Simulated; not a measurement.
# SrZn2Ge2: random packings

Aim: for SrZn2Ge2, see where random packings of this composition relax to.

Computed with an electronic-structure code (DFT PBE, scalar-relativistic, plane waves, PAW, unless a step's input says otherwise).

### Step 1. Starting point

The structure is tetragonal, space group I4/mmm (No. 139). Conventional cell: a = 4.390 Å, b = 4.390 Å, c = 10.525 Å, α = 90.00°, β = 90.00°, γ = 90.00°. Sr (site symmetry 4/mmm) is surrounded by 8 Ge at 3.35 Å and 8 Zn at 3.43 Å. Around Zn (site symmetry -4m2) lie 4 Ge at 2.58 Å. Ge (site symmetry 4mm) has 1 Ge at 2.53 Å and 4 Zn at 2.58 Å as nearest neighbours.

Structure file:

```
Sr Zn Ge
1.0
    -2.19492    2.19492    5.26249
     2.19492   -2.19492    5.26249
     2.19492    2.19492   -5.26249
Sr Zn Ge
1 2 2
Direct
  0.00000 0.00000 0.00000
  0.25000 0.75000 0.50000
  0.75000 0.25000 0.50000
  0.62041 0.62041 0.00000
  0.37959 0.37959 0.00000
```

The structure comes from the Materials Project (structure only).

### Step 2. A first look at the start

input.yaml

```yaml
crystal:
  lattice:
    - [-2.1949245787, 2.1949245787, 5.2624946394]
    - [2.1949245787, -2.1949245787, 5.2624946394]
    - [2.1949245787, 2.1949245787, -5.2624946394]
  atoms:
    - { symbol: Sr, position: [0.0, 0.0, 0.0] }
    - { symbol: Zn, position: [0.25, 0.75, 0.5] }
    - { symbol: Zn, position: [0.75, 0.25, 0.5] }
    - { symbol: Ge, position: [0.62041473, 0.62041473, 0.0] }
    - { symbol: Ge, position: [0.37958527, 0.37958527, 0.0] }
basis:
  ecutwfc: 420
kpoints:
  mp_grid: { grid: [6, 6, 6] }
hamiltonian:
  xc: pbe
scf:
  occupations: { method: gaussian, width: 0.1 }
output:
  forces: true
  stress: true
  eigenvalues: true
```

Command:

```bash
> dft run input.yaml --threads 2 --pin off --max-ram 4096MiB --backend cpu --events-out ev --progress --plain --runs-dir out
```

Log, cut to the lines that bear on the results:

```text
Warning: RAYON_NUM_THREADS=2 ignored (pool sized by the plan → 2); use --threads N
[...]
Pseudopotentials: kind: paw
Pseudopotential: Sr, paw, valence charge 10, recommended cutoff 420 eV (normal), Sr.paw
Pseudopotential: Zn, paw, valence charge 12, recommended cutoff 420 eV (normal), Zn.paw
Pseudopotential: Ge, paw, valence charge 14, recommended cutoff 420 eV (normal), Ge.paw
Functional definition: PBE
[...]
Crystal: 5 atoms, lattice volume = 101.412 Å³
Basis set: ecut = 420 eV, 1993 PW (Γ), exchange–correlation on 90×90×90 points (8 copies of the dense FFT grid, shifted against one another)
Bands: 38, of which v1, the nominal top of the filled ones, is band 31 counted from 1 (30 counted from 0)
[...]
SCF converged after 8 iterations
Free energy (F): -18774.069770 eV
[...]
E sigma→0 (E₀):  -18774.067683 eV
Entropy (-TS):   -0.004174 eV (-0.835 meV/atom)
Fermi energy:    10.557258 eV
[...]
--- Forces (eV/Å), atoms counted from 1 ---
  atom   1  Sr     0.00000000     0.00000000    -0.00000000
  atom   2  Zn    -0.00000000    -0.00000000     0.00000000
  atom   3  Zn     0.00000000     0.00000000    -0.00000000
  atom   4  Ge    -0.00000000     0.00000000    -0.03603938
  atom   5  Ge     0.00000000    -0.00000000     0.03603938
[...]
--- Stress (GPa, compression-positive) ---
        1.753611       0.000000      -0.000000
        0.000000       1.753611       0.000000
       -0.000000      -0.000000       2.377868
  P = ⅓ Tr σ = 1.9617 GPa (19.617 kbar)
--- Band table (eV; the first three rows and the last of 30) ---
[...]
```

It took 4.4 s on 2 threads of Intel Xeon Platinum 8259CL at 2.50GHz (Skylake/Cascade Lake), shared host; peak memory 0.51 GiB.

Read-out: pressure 2.0 GPa, largest force 0.04 eV/Å, gap on this mesh none (metal). By this gap the next run takes a mesh of 12×12×12.

### Step 3. Relaxing cell and atoms

Edit input.yaml of step 2 so:

```diff
@@ -14,3 +14,3 @@
 kpoints:
-  mp_grid: { grid: [6, 6, 6] }
+  mp_grid: { grid: [12, 12, 12] }
 hamiltonian:
@@ -23 +23,6 @@
   eigenvalues: true
+relax:
+  adjacent_minimum: "off"
+  f_tol: 0.01
+  max_steps: 80
+  cell: { stress_tol: 0.05 }
```

Command:

```bash
> dft run input.yaml --threads 2 --pin off --max-ram 4096MiB --backend cpu --events-out ev --progress --plain --runs-dir out
```

Log:

```text
Warning: RAYON_NUM_THREADS=2 ignored (pool sized by the plan → 2); use --threads N
Engine: dft, x86_64-unknown-linux-gnu
[... 5 set-up lines as earlier in the session ...]
  parameter kappa = 0.804
  parameter beta = 0.06672455060314922
  exchange = pbe_x(kappa = kappa, mu = beta*pi^2/3)
  correlation = pbe_c(beta = beta)
Crystal: 5 atoms, lattice volume = 101.412 Å³
Basis set: ecut = 420 eV, 1993 PW (Γ), exchange–correlation on 90×90×90 points (8 copies of the dense FFT grid, shifted against one another)
Bands: 38, of which v1, the nominal top of the filled ones, is band 31 counted from 1 (30 counted from 0)
Symmetry: 16 space group operations
Space group: I4/mmm (ITA 139), of the structure as read, at distance tolerance 4.7e-5 Å
k-points: 163 of 1728
Non-local potential: Sr, projectors of the file, l = 0: 3, l = 1: 2, l = 2: 2
Non-local potential: Zn, projectors of the file, l = 0: 2, l = 1: 2, l = 2: 3, l = 3: 1
Non-local potential: Ge, projectors of the file, l = 0: 2, l = 1: 2, l = 2: 3, l = 3: 1
PAW form: soft (Blöchl's): semilocal exchange-correlation on the pseudo side does not see the compensation charge
PAW one-centre angular grid: Sr, 110 points (default); XC on 64 Gauss nodes
PAW one-centre angular grid: Zn, 590 points (default); XC on 64 Gauss nodes
PAW one-centre angular grid: Ge, 590 points (default); XC on 64 Gauss nodes
Initial density: superposition of atomic densities (neutral atoms: chi_scale 0, normalization atom), corrected by the library's trained network
Initial wavefunctions: pseudopotential atomic-orbital guess
Functional: x = pbe(κ = 0.804, μ = 0.2195149727645171), c = pbe(β = 0.06672455060314922)
SCF iter   1: F=—  HF=-18774.056547 eV  |F-HF|=—  |Δ(HF+E_count)|=         —  Δρ=1.95e-3  dr2=6.58e-3  ethr=1.77e-3  ⟨swp⟩=7.9  Hψ=29533  notcnv=0  defer=4
preconditioner: auto → Kerker (q_TF=auto, 2.513 Å⁻¹)  [metal: Δε(μ)=0.036 eV  Ē_g=16.561 eV  σ=0.100 eV  W_gap=0.20  n_scr=32 (ndim 8)  ℏωp=28.6 eV  f_vac=0.000  D(μ)=0.93/eV (n_scr^D=2)]
SCF iter   2: F=—  HF=-18774.057054 eV  |F-HF|=—  |Δ(HF+E_count)|=   5.07e-4  Δρ=1.29e-3  dr2=2.66e-3  ethr=1.06e-5  ⟨swp⟩=2.7  Hψ=13312  notcnv=0  defer=6
SCF iter   3: F=—  HF=-18774.056894 eV  |F-HF|=—  |Δ(HF+E_count)|=   1.60e-4  Δρ=8.08e-4  dr2=8.59e-4  ethr=4.30e-6  ⟨swp⟩=2.0  Hψ=10714  notcnv=0  defer=6
SCF iter   4: F=—  HF=-18774.056762 eV  |F-HF|=—  |Δ(HF+E_count)|=   1.31e-4  Δρ=4.37e-4  dr2=1.52e-4  ethr=1.39e-6  ⟨swp⟩=2.0  Hψ=10787  notcnv=0  defer=6
SCF iter   5: F=—  HF=-18774.056733 eV  |F-HF|=—  |Δ(HF+E_count)|=   2.98e-5  Δρ=1.80e-4  dr2=3.38e-5  ethr=2.45e-7  ⟨swp⟩=2.8  Hψ=11057  notcnv=0  defer=6
SCF iter   6: F=—  HF=-18774.056770 eV  |F-HF|=—  |Δ(HF+E_count)|=   3.76e-5  Δρ=7.59e-5  dr2=1.15e-5  ethr=5.46e-8  ⟨swp⟩=2.0  Hψ=10566  notcnv=0  defer=6
SCF iter   7: F=—  HF=-18774.056771 eV  |F-HF|=—  |Δ(HF+E_count)|=   4.42e-7  Δρ=2.02e-5  dr2=1.11e-6  ethr=1.86e-8  ⟨swp⟩=2.0  Hψ=6758  notcnv=0  defer=6
SCF iter   8: F=-18774.056771 eV  HF=-18774.056771 eV  |F-HF|=1.38e-8  |Δ(HF+E_count)|=   5.04e-8  Δρ=5.02e-6  dr2=5.22e-8  ethr=1.61e-10  ⟨swp⟩=7.5  Hψ=31109  notcnv=0
SCF 1 converged in 8 iterations: F = -18774.056771 eV  dr2 = 5.22e-8
relax step   1: F+E_penalty+E_count = -18774.05677061 eV  Δ(F+E_penalty+E_count) = +0.000e0 eV  max|allowed force component| = 2.237e-2 eV/Å  Δτ_max = 0.0000 Å  P = +2.008 GPa  Ω = 101.412 Å³  (8 SCF iters, dr2 threshold 1.00e-7 eV, accepted)
Crystal: 5 atoms, lattice volume = 104.396 Å³
Basis set: ecut = 420 eV, 2081 PW (Γ), exchange–correlation on 90×90×90 points (8 copies of the dense FFT grid, shifted against one another)
Initial density: handed on by an earlier stage of this run
Initial wavefunctions: those handed on with the density
iter 1 solved again at ethr=1.35e-5 eV; its pass at ethr=3.10e-3 eV (dr2=8.36e-3 eV) is discarded
SCF iter   1: F=—  HF=-18774.079024 eV  |F-HF|=—  |Δ(HF+E_count)|=         —  Δρ=2.20e-3  dr2=8.43e-3  ethr=1.35e-5  ⟨swp⟩=1.1  Hψ=32514  notcnv=0
preconditioner: auto → Kerker (q_TF=auto, 2.501 Å⁻¹)  [metal: Δε(μ)=0.022 eV  Ē_g=16.498 eV  σ=0.100 eV  W_gap=0.12  n_scr=32 (ndim 8)  ℏωp=28.2 eV  f_vac=0.000  D(μ)=0.99/eV (n_scr^D=2)]
SCF iter   2: F=—  HF=-18774.077554 eV  |F-HF|=—  |Δ(HF+E_count)|=   1.47e-3  Δρ=8.90e-4  dr2=2.54e-3  ethr=1.35e-5  ⟨swp⟩=2.0  Hψ=7947  notcnv=0
SCF iter   3: F=—  HF=-18774.076972 eV  |F-HF|=—  |Δ(HF+E_count)|=   5.82e-4  Δρ=7.48e-4  dr2=1.57e-3  ethr=4.10e-6  ⟨swp⟩=2.0  Hψ=8042  notcnv=0
SCF iter   4: F=—  HF=-18774.076526 eV  |F-HF|=—  |Δ(HF+E_count)|=   4.45e-4  Δρ=2.91e-4  dr2=9.43e-5  ethr=2.53e-6  ⟨swp⟩=2.0  Hψ=8637  notcnv=0
SCF iter   5: F=—  HF=-18774.076574 eV  |F-HF|=—  |Δ(HF+E_count)|=   4.77e-5  Δρ=9.82e-5  dr2=1.37e-5  ethr=1.52e-7  ⟨swp⟩=2.0  Hψ=11075  notcnv=0
SCF iter   6: F=—  HF=-18774.076563 eV  |F-HF|=—  |Δ(HF+E_count)|=   1.07e-5  Δρ=4.30e-5  dr2=2.09e-6  ethr=2.21e-8  ⟨swp⟩=2.0  Hψ=11094  notcnv=0
SCF iter   7: F=-18774.076565 eV  HF=-18774.076565 eV  |F-HF|=1.23e-8  |Δ(HF+E_count)|=   1.08e-6  Δρ=1.49e-5  dr2=2.01e-7  ethr=8.06e-10  ⟨swp⟩=7.2  Hψ=30987  notcnv=0
SCF 2 converged in 7 iterations: F = -18774.076565 eV  dr2 = 2.01e-7
relax step   2: F+E_penalty+E_count = -18774.07656455 eV  Δ(F+E_penalty+E_count) = -1.979e-2 eV  max|allowed force component| = 3.367e-2 eV/Å  Δτ_max = 0.0044 Å  P = +0.312 GPa  Ω = 104.396 Å³  energy of the carried Pulay correction = -8.613e-4 eV  (7 SCF iters, dr2 threshold 5.00e-7 eV, accepted)
Crystal: 5 atoms, lattice volume = 104.931 Å³
iter 1 solved again at ethr=3.36e-7 eV; its pass at ethr=3.10e-3 eV (dr2=2.08e-4 eV) is discarded
SCF iter   1: F=—  HF=-18774.077442 eV  |F-HF|=—  |Δ(HF+E_count)|=         —  Δρ=4.85e-4  dr2=2.10e-4  ethr=3.36e-7  ⟨swp⟩=3.2  Hψ=32150  notcnv=0
preconditioner: auto → Kerker (q_TF=auto, 2.499 Å⁻¹)  [metal: Δε(μ)=0.010 eV  Ē_g=16.436 eV  σ=0.100 eV  W_gap=0.05  n_scr=32 (ndim 8)  ℏωp=28.1 eV  f_vac=0.000  D(μ)=0.99/eV (n_scr^D=2)]
SCF iter   2: F=—  HF=-18774.077406 eV  |F-HF|=—  |Δ(HF+E_count)|=   3.53e-5  Δρ=1.63e-4  dr2=3.56e-5  ethr=3.36e-7  ⟨swp⟩=2.0  Hψ=8178  notcnv=0
SCF iter   3: F=—  HF=-18774.077395 eV  |F-HF|=—  |Δ(HF+E_count)|=   1.14e-5  Δρ=1.38e-4  dr2=2.73e-5  ethr=5.75e-8  ⟨swp⟩=2.0  Hψ=8510  notcnv=0
SCF iter   4: F=—  HF=-18774.077388 eV  |F-HF|=—  |Δ(HF+E_count)|=   6.79e-6  Δρ=4.12e-5  dr2=1.89e-6  ethr=4.41e-8  ⟨swp⟩=2.0  Hψ=8655  notcnv=0
SCF iter   5: F=-18774.077388 eV  HF=-18774.077388 eV  |F-HF|=3.92e-7  |Δ(HF+E_count)|=   1.53e-7  Δρ=1.27e-5  dr2=2.11e-7  ethr=8.06e-10  ⟨swp⟩=7.1  Hψ=30732  notcnv=0
SCF 3 converged in 5 iterations: F = -18774.077388 eV  dr2 = 2.11e-7
relax step   3: F+E_penalty+E_count = -18774.07738799 eV  Δ(F+E_penalty+E_count) = -8.234e-4 eV  max|allowed force component| = 1.920e-3 eV/Å  Δτ_max = 0.0037 Å  P = +0.023 GPa  Ω = 104.931 Å³  energy of the carried Pulay correction = -1.013e-3 eV  (5 SCF iters, dr2 threshold 5.00e-7 eV, accepted)
Crystal: 5 atoms, lattice volume = 104.983 Å³
iter 1 solved again at ethr=1.12e-8 eV; its pass at ethr=3.10e-3 eV (dr2=6.93e-6 eV) is discarded
SCF iter   1: F=—  HF=-18774.077414 eV  |F-HF|=—  |Δ(HF+E_count)|=         —  Δρ=6.98e-5  dr2=3.39e-6  ethr=1.12e-8  ⟨swp⟩=3.0  Hψ=32093  notcnv=0
preconditioner: auto → Kerker (q_TF=auto, 2.499 Å⁻¹)  [metal: Δε(μ)=0.009 eV  Ē_g=16.426 eV  σ=0.100 eV  W_gap=0.05  n_scr=32 (ndim 8)  ℏωp=28.1 eV  f_vac=0.000  D(μ)=1.00/eV (n_scr^D=2)]
SCF iter   2: F=—  HF=-18774.077416 eV  |F-HF|=—  |Δ(HF+E_count)|=   1.49e-6  Δρ=3.34e-5  dr2=1.09e-6  ethr=5.47e-9  ⟨swp⟩=2.0  Hψ=7867  notcnv=0
SCF iter   3: F=—  HF=-18774.077416 eV  |F-HF|=—  |Δ(HF+E_count)|=   4.09e-8  Δρ=2.45e-5  dr2=5.10e-7  ethr=1.75e-9  ⟨swp⟩=2.0  Hψ=8690  notcnv=0
SCF iter   4: F=—  HF=-18774.077416 eV  |F-HF|=—  |Δ(HF+E_count)|=   8.60e-8  Δρ=5.60e-6  dr2=2.17e-8  ethr=8.22e-10  ⟨swp⟩=2.0  Hψ=9377  notcnv=0
SCF iter   5: F=-18774.077416 eV  HF=-18774.077416 eV  |F-HF|=4.96e-9  |Δ(HF+E_count)|=   5.90e-9  Δρ=2.04e-6  dr2=3.63e-9  ethr=3.42e-11  ⟨swp⟩=4.5  Hψ=22456  notcnv=0
SCF 4 converged in 5 iterations: F = -18774.077416 eV  dr2 = 3.63e-9
relax step   4: F+E_penalty+E_count = -18774.07741578 eV  Δ(F+E_penalty+E_count) = -2.779e-5 eV  max|allowed force component| = 1.290e-3 eV/Å  Δτ_max = 0.0005 Å  P = -0.005 GPa  Ω = 104.983 Å³  energy of the carried Pulay correction = -1.028e-3 eV  (5 SCF iters, dr2 threshold 2.12e-8 eV, accepted)
Initial wavefunctions: pseudopotential atomic-orbital guess (no wavefunctions were taken with the density)
iter 1 solved again at ethr=1.43e-6 eV; its pass at ethr=3.10e-3 eV (dr2=8.85e-4 eV) is discarded
SCF iter   1: F=—  HF=-18774.072924 eV  |F-HF|=—  |Δ(HF+E_count)|=         —  Δρ=8.02e-4  dr2=1.59e-5  ethr=1.43e-6  ⟨swp⟩=3.0  Hψ=44983  notcnv=0
SCF iter   2: F=—  HF=-18774.076992 eV  |F-HF|=—  |Δ(HF+E_count)|=   4.07e-3  Δρ=4.10e-4  dr2=5.45e-6  ethr=2.57e-8  ⟨swp⟩=2.0  Hψ=9190  notcnv=0
SCF iter   3: F=—  HF=-18774.078388 eV  |F-HF|=—  |Δ(HF+E_count)|=   1.40e-3  Δρ=7.08e-5  dr2=7.39e-7  ethr=8.79e-9  ⟨swp⟩=2.0  Hψ=8852  notcnv=0
SCF iter   4: F=—  HF=-18774.078418 eV  |F-HF|=—  |Δ(HF+E_count)|=   3.02e-5  Δρ=7.57e-6  dr2=4.08e-8  ethr=1.19e-9  ⟨swp⟩=2.0  Hψ=8925  notcnv=0
SCF iter   5: F=—  HF=-18774.078418 eV  |F-HF|=—  |Δ(HF+E_count)|=   1.47e-7  Δρ=2.54e-6  dr2=6.61e-9  ethr=6.58e-11  ⟨swp⟩=2.2  Hψ=9405  notcnv=0
SCF iter   6: F=—  HF=-18774.078418 eV  |F-HF|=—  |Δ(HF+E_count)|=   1.31e-8  Δρ=2.28e-6  dr2=3.58e-9  ethr=1.07e-11  ⟨swp⟩=2.0  Hψ=10279  notcnv=0
SCF iter   7: F=—  HF=-18774.078418 eV  |F-HF|=—  |Δ(HF+E_count)|=   2.28e-8  Δρ=8.37e-7  dr2=9.25e-10  ethr=5.78e-12  ⟨swp⟩=2.0  Hψ=11077  notcnv=0
SCF iter   8: F=—  HF=-18774.078418 eV  |F-HF|=—  |Δ(HF+E_count)|=   1.78e-9  Δρ=3.90e-7  dr2=4.93e-10  ethr=1.49e-12  ⟨swp⟩=2.0  Hψ=9791  notcnv=0
SCF iter   9: F=-18774.078418 eV  HF=-18774.078418 eV  |F-HF|=7.28e-12  |Δ(HF+E_count)|=  5.82e-11  Δρ=7.84e-8  dr2=1.20e-11  ethr=1.00e-12  ⟨swp⟩=3.7  Hψ=24813  notcnv=0
SCF 5 converged in 9 iterations: F = -18774.078418 eV  dr2 = 1.20e-11
relax step   5: F+E_penalty+E_count = -18774.07841819 eV  Δ(F+E_penalty+E_count) = -1.002e-3 eV  max|allowed force component| = 1.299e-3 eV/Å  Δτ_max = 0.0000 Å  P = -0.006 GPa  Ω = 104.983 Å³  stress off target by 1.21e-2 GPa  SCF on the basis re-selected at this cell (its energy is not comparable with the rows above)  (9 SCF iters)
basis re-selected at this cell: Δ(F+E_penalty+E_count) = -1.002e-3 eV, ΔP = -0.001 GPa vs the last step (what re-selecting the basis moved, of the pressure what is left beyond the Pulay correction that the steps carried, after the strain that the cell walked since its last selection, with what the two solves' SCF thresholds leave and, on support functions, any second-order correction that the steps lacked; it is no measure of the basis error at this ecutwfc). This SCF's stress stands 1.21e-2 GPa from its target on what of the cell is left free (relax.cell.stress_tol is 5.00e-2 GPa) and its largest allowed force component is 1.30e-3 eV/Å (relax.f_tol is 1.00e-2 eV/Å): within both
SCF converged after 9 iterations
Free energy (F): -18774.078418 eV
Harris-Foulkes:  -18774.078418 eV  (|F-HF|=7.28e-12)
Internal energy: -18774.073405 eV  (E = F + TS)
E sigma→0 (E₀):  -18774.075912 eV
Entropy (-TS):   -0.005013 eV (-1.003 meV/atom)
Fermi energy:    10.069522 eV
--- Per-component energies (eV) ---
  E_band       = -262.715969
  E_kinetic    = 730.040922
  E_local      = -8960.119578  (includes V_loc(G=0)·N_el)
  E_nonlocal   = 2258.994385
  E_hartree    = 3777.419870
  E_xc         = -600.319990
  E_vxc        = -397.118888  (∫ρ·V_xc dr)
  E_paw        = -10383.591160  (= ΣΔE_a)
  E_vpaw       = -1449.352432  (= ΣTr[D̂ρ^β])
  E_aug_tail   = -0.000152  (compensation charges beyond the density's cutoff)
  E_ewald      = -5596.497702
  E_smearing   = -0.005013  (= −TS)
  E_closure    = 0.000000  (closes the sum)
  Σ components = -18774.078418   (vs F -18774.078418, Δ=0.00e0)
--- Forces (eV/Å), atoms counted from 1 ---
  atom   1  Sr    -0.00000000     0.00000000     0.00000000
  atom   2  Zn    -0.00000000    -0.00000000    -0.00000000
  atom   3  Zn     0.00000000    -0.00000000     0.00000000
  atom   4  Ge    -0.00000000     0.00000000     0.00129930
  atom   5  Ge     0.00000000     0.00000000    -0.00129930
  max |Σ_I F_I| component: 1.99e-17 eV/Å
--- Stress (GPa, compression-positive) ---
       -0.012058       0.000000      -0.000000
        0.000000      -0.012058       0.000000
       -0.000000       0.000000       0.006089
  P = ⅓ Tr σ = -0.0060 GPa (-0.060 kbar)
--- Band table (eV; the first three rows and the last of 163) ---
  k-point 0: bands = ["-25.7592", "-14.5818", "-14.5151", "-14.5151", "-14.4554", "-14.4554", "-14.4491", "-14.4436", "-14.4428", "-14.4338", "-14.4206", "-7.8571", "-7.7620", "-7.7620", "-1.0875", "1.4057", "2.2613", "2.2752", "2.3481", "2.3481", "2.5784", "2.5784", "2.6493", "2.6551", "2.8242", "3.7123", "4.8507", "7.7672", "7.7672", "9.4996", "9.6273", "9.6273", "10.1329", "11.4593", "11.9696", "13.6050", "14.5663", "15.3805"]
  k-point 1: bands = ["-25.7587", "-14.5818", "-14.5153", "-14.5151", "-14.4555", "-14.4553", "-14.4489", "-14.4437", "-14.4425", "-14.4340", "-14.4205", "-7.8556", "-7.7707", "-7.7674", "-0.9976", "1.4142", "2.2645", "2.3011", "2.3484", "2.3635", "2.5503", "2.5807", "2.6433", "2.6442", "2.7964", "3.7062", "4.8679", "7.1999", "7.7615", "9.0338", "9.0764", "10.2875", "10.8944", "11.6145", "12.4642", "13.9357", "14.4652", "15.3272"]
  k-point 2: bands = ["-25.7575", "-14.5818", "-14.5159", "-14.5152", "-14.4558", "-14.4548", "-14.4484", "-14.4438", "-14.4418", "-14.4343", "-14.4200", "-7.8515", "-7.7920", "-7.7820", "-0.7499", "1.4382", "2.2569", "2.3617", "2.3780", "2.4062", "2.4881", "2.5855", "2.6152", "2.6209", "2.7238", "3.6755", "4.8763", "6.3919", "7.7518", "8.2858", "8.4031", "11.7429", "12.0142", "12.0765", "12.8686", "13.5672", "14.2900", "14.2964"]
  k-point 162: bands = ["-25.7591", "-14.5829", "-14.5177", "-14.5177", "-14.4526", "-14.4526", "-14.4507", "-14.4417", "-14.4412", "-14.4358", "-14.4191", "-7.8789", "-7.7628", "-7.7628", "-0.0169", "0.0758", "2.2625", "2.3211", "2.3431", "2.3431", "2.4917", "2.5736", "2.5736", "2.6305", "2.6551", "2.8242", "7.4861", "7.4861", "8.5980", "8.9478", "9.9577", "10.2027", "11.0080", "11.0080", "13.4153", "13.6173", "13.6904", "13.6971"]
--- Relaxed structure (4 steps of the walk, 4 accepted, 1 SCFs on fresh bases) ---
  F+E_penalty+E_count = -18774.07841819 eV   max|allowed force component| = 1.299e-3 eV/Å   (the final SCF, on the basis selected at the relaxed cell)
  cell:  # Å, volume = 104.9829 Å³
    - [-2.218886331982568, 2.218886331982568, 5.330752137113137]
    - [2.218886331982568, -2.218886331982568, 5.330752137113137]
    - [2.218886331982568, 2.218886331982568, -5.330752137113137]
  atoms:
    - { symbol: Sr, position: [2.575304695723931e-20, 2.575304695723864e-20, -6.5157293369573214e-34] }
    - { symbol: Zn, position: [0.25000000000000006, 0.7499999999999998, 0.4999999999999999] }
    - { symbol: Zn, position: [0.7499999999999998, 0.25000000000000006, 0.4999999999999999] }
    - { symbol: Ge, position: [0.6204364207722501, 0.6204364207722501, 9.44443871658657e-34] }
    - { symbol: Ge, position: [0.3795635792277499, 0.3795635792277499, 9.944319490471142e-34] }
```

It took 92 s on 2 threads of Intel Xeon Platinum 8259CL at 2.50GHz (Skylake/Cascade Lake), shared host; peak memory 0.85 GiB.

Step by step:

```csv
step,energy from step 1 (eV/cell),largest force component (eV/Å),pressure (GPa),volume (Å³)
1,0.0000,0.0224,2.01,101.41
2,-0.0198,0.0337,0.31,104.40
3,-0.0206,0.0019,0.02,104.93
4,-0.0206,0.0013,0.00,104.98
5,-0.0216,0.0013,-0.01,104.98
```

Step 1 is the start. Step 5 repeats the geometry before it on a plane-wave basis chosen anew for that cell, so its energy need not be comparable with the rows above.

Lengths and angles in the start's conventional setting:

|  | before | after | change |
| --- | --- | --- | --- |
| a (Å) | 4.390 | 4.438 | +1.1 % |
| b (Å) | 4.390 | 4.438 | +1.1 % |
| c (Å) | 10.525 | 10.662 | +1.3 % |
| volume (Å³/atom) | 20.28 | 21.00 | +3.5 % |
| shortest distance (Å) | 2.535 | 2.568 | +1.3 % |
| space group (0.01 Å) | I4/mmm | I4/mmm | same |

Forces and stress were held to the start's 16 operations: a distortion of lower symmetry was not tested.

### Step 4. Cell: atoms packed at random at 1.16 times the crystal's volume

2 Sr, 4 Zn, 4 Ge were thrown into a skewed cell at random, at 1.16 times a reference volume of the solid, and pushed apart as soft spheres.

The cell holds 2 Sr, 4 Zn, 4 Ge: a = 6.149 Å, b = 6.404 Å, c = 6.195 Å, α = 87.10°, β = 89.35°, γ = 91.22°.

### Step 5. Relaxation without symmetry, coarse mesh

Cell and atoms move without symmetry, on a coarse mesh with loose thresholds.

input.yaml

```yaml
crystal:
  lattice:
    - [6.148414, -0.066987, 0.035735]
    - [-0.066987, 6.401945, 0.159504]
    - [0.035735, 0.159504, 6.192639]
  atoms:
    - { symbol: Sr, position: [0.0929495989, 0.5263740243, 0.2815261498] }
    - { symbol: Sr, position: [0.4009193069, 0.5196917072, 0.7962891225] }
    - { symbol: Zn, position: [0.939733954, 0.24568496, 0.8691648233] }
    - { symbol: Zn, position: [0.722409151, 0.8581294639, 0.1411080123] }
    - { symbol: Zn, position: [0.8990473991, 0.6615069226, 0.8164039938] }
    - { symbol: Zn, position: [0.614200401, 0.2228580652, 0.2476629749] }
    - { symbol: Ge, position: [0.9604858763, 0.0191790611, 0.4141592942] }
    - { symbol: Ge, position: [0.3611778557, 0.9827488337, 0.0304196237] }
    - { symbol: Ge, position: [0.4075261112, 0.8870770816, 0.4270686729] }
    - { symbol: Ge, position: [0.6365233905, 0.0944765424, 0.6600241402] }
  symmetry: { detect: false }
basis:
  ecutwfc: 420
kpoints:
  mp_grid: { grid: [2, 2, 2], shift: [0.5, 0.5, 0.5] }
hamiltonian:
  xc: pbe
scf:
  occupations: { method: gaussian, width: 0.1 }
  lower_state_search: "off"
output:
  forces: true
  stress: true
  eigenvalues: true
relax:
  adjacent_minimum: "off"
  f_tol: 0.04
  max_steps: 70
  cell: { stress_tol: 0.3 }
```

Command:

```bash
> dft run input.yaml --threads 2 --pin off --max-ram 4096MiB --backend cpu --events-out ev --progress --plain --runs-dir out
```

Log, cut to the lines that bear on the results:

```text
Warning: RAYON_NUM_THREADS=2 ignored (pool sized by the plan → 2); use --threads N
[...]
[... 5 set-up lines as earlier in the session ...]
[...]
Crystal: 10 atoms, lattice volume = 243.560 Å³
[...]
relax step  16: F+E_penalty+E_count = -37548.65711570 eV  Δ(F+E_penalty+E_count) = -1.874e-1 eV  max|allowed force component| = 2.900e-1 eV/Å  Δτ_max = 0.1948 Å  P = +0.007 GPa  Ω = 210.825 Å³  energy of the carried Pulay correction = +7.643e-3 eV  (8 SCF iters, dr2 threshold 1.00e-6 eV, accepted)
```

[end of part 1 of 3]
